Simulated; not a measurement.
# Ti2GaC: a trial structure relaxed

Where does Ti2GaC go from the start given, structure listed in a database for this formula (P6_3/mmc, No. 194)?

Method: DFT PBE, scalar-relativistic, plane waves, PAW.

1 further run of the same task is left out (it didn't finish).

### Step 1. The starting structure

It takes space group P6_3/mmc (No. 194, hexagonal). The conventional cell has a = 3.070 Å, b = 3.070 Å, c = 13.337 Å, α = 90.00°, β = 90.00°, γ = 120.00°. Around Ti (site symmetry 3m) lie 3 C at 2.11 Å. Ga (site symmetry -6m2) has 6 Ti at 2.82 Å and 6 Ga at 3.07 Å in its first shell of neighbours. C (site symmetry -3m) is surrounded by 6 Ti at 2.11 Å.

As a file:

```cif
data_structure
_symmetry_space_group_name_H-M 'P6_3/mmc'
_symmetry_Int_Tables_number 194
_cell_length_a 3.0705
_cell_length_b 3.0705
_cell_length_c 13.3367
_cell_angle_alpha 90.000
_cell_angle_beta 90.000
_cell_angle_gamma 120.000
_cell_volume 108.89
loop_
_atom_site_label
_atom_site_type_symbol
_atom_site_symmetry_multiplicity
_atom_site_Wyckoff_symbol
_atom_site_fract_x
_atom_site_fract_y
_atom_site_fract_z
_atom_site_occupancy
Ti1 Ti 4 f 0.33333 0.66667 0.08596 1
Ga1 Ga 2 d 0.33333 0.66667 0.75000 1
C1 C 2 a 0.00000 0.00000 0.50000 1
```

### Step 2. A first look at the start

Input file input.yaml:

```yaml
crystal:
  lattice:
    - [3.0704554393, 0.0, 0.0]
    - [-1.5352277196, 2.6590924116, 0.0]
    - [0.0, 0.0, 13.33673191]
  atoms:
    - { symbol: Ti, position: [0.33333333, 0.66666667, 0.08595913] }
    - { symbol: Ti, position: [0.66666667, 0.33333333, 0.58595913] }
    - { symbol: Ti, position: [0.66666667, 0.33333333, 0.91404087] }
    - { symbol: Ti, position: [0.33333333, 0.66666667, 0.41404087] }
    - { symbol: Ga, position: [0.33333333, 0.66666667, 0.75] }
    - { symbol: Ga, position: [0.66666667, 0.33333333, 0.25] }
    - { symbol: C, position: [0.0, 0.0, 0.5] }
    - { symbol: C, position: [0.0, 0.0, 0.0] }
basis:
  ecutwfc: 420
kpoints:
  mp_grid: { grid: [6, 6, 2] }
hamiltonian:
  xc: pbe
scf:
  occupations: { method: gaussian, width: 0.1 }
  lower_state_search: "off"
output:
  forces: true
  stress: true
  eigenvalues: true
```

The run is started by

```bash
dft run input.yaml --threads 1 --pin off --max-ram 2560MiB --backend cpu --events-out ev --progress --plain --runs-dir out
```

The log of the run (excerpt; [...] marks lines left out):

```text
Warning: RAYON_NUM_THREADS=1 ignored (pool sized by the plan → 1); use --threads N
[...]
Pseudopotentials: kind: paw
Pseudopotential: Ti, paw, valence charge 12, recommended cutoff 420 eV (normal), Ti.paw
Pseudopotential: Ga, paw, valence charge 13, recommended cutoff 420 eV (normal), Ga.paw
Pseudopotential: C, paw, valence charge 4, recommended cutoff 420 eV (normal), C.paw
Functional definition: PBE
[...]
Crystal: 8 atoms, lattice volume = 108.889 Å³
Basis set: ecut = 420 eV, 2109 PW (Γ), exchange–correlation on 48×48×180 points (8 copies of the dense FFT grid, shifted against one another)
Bands: 50, of which v1, the nominal top of the filled ones, is band 41 counted from 1 (40 counted from 0)
Symmetry: 24 space group operations
Space group: P63/mmc (ITA 194), of the structure as read, at distance tolerance 4.8e-5 Å
k-points: 14 of 72
[...]
SCF iter   1: F=—  HF=-18072.817045 eV  |F-HF|=—  |Δ(HF+E_count)|=         —  Δρ=4.34e-3  dr2=4.99e-2  ethr=1.77e-3  ⟨swp⟩=5.2  Hψ=2649  notcnv=0  defer=1
[...]
SCF iter   8: F=-18072.807525 eV  HF=-18072.807525 eV  |F-HF|=7.20e-9  |Δ(HF+E_count)|=   1.35e-8  Δρ=3.77e-6  dr2=1.22e-8  ethr=1.22e-10  ⟨swp⟩=8.6  Hψ=2560  notcnv=0
[...]
SCF converged after 8 iterations
Free energy (F): -18072.807525 eV
[...]
E sigma→0 (E₀):  -18072.798457 eV
Entropy (-TS):   -0.018136 eV (-2.267 meV/atom)
Fermi energy:    13.001435 eV
[...]
--- Forces (eV/Å), atoms counted from 1 ---
  atom   1  Ti     0.00000000     0.00000000    -0.20931786
  atom   2  Ti     0.00000000    -0.00000000    -0.20931786
  atom   3  Ti     0.00000000    -0.00000000     0.20931786
  atom   4  Ti     0.00000000     0.00000000     0.20931786
  atom   5  Ga    -0.00000000     0.00000000     0.00000000
  atom   6  Ga     0.00000000    -0.00000000     0.00000000
  atom   7  C      0.00000000     0.00000000     0.00000000
  atom   8  C      0.00000000     0.00000000     0.00000000
[...]
--- Stress (GPa, compression-positive) ---
        1.066509      -0.000000       0.000000
        0.000000       1.066509       0.000000
        0.000000       0.000000       2.297899
  P = ⅓ Tr σ = 1.4770 GPa (14.770 kbar)
--- Band table (eV; the first three rows and the last of 14) ---
[...]
```

It took 6 s on 1 thread of Arm Neoverse V1, shared host; peak memory 0.4 GiB.

Read-out: pressure 1.5 GPa, largest force 0.21 eV/Å, gap on this mesh none (metal). By this gap the next run takes a mesh of 12×12×4.

(Part 1 of 2 ends here.)
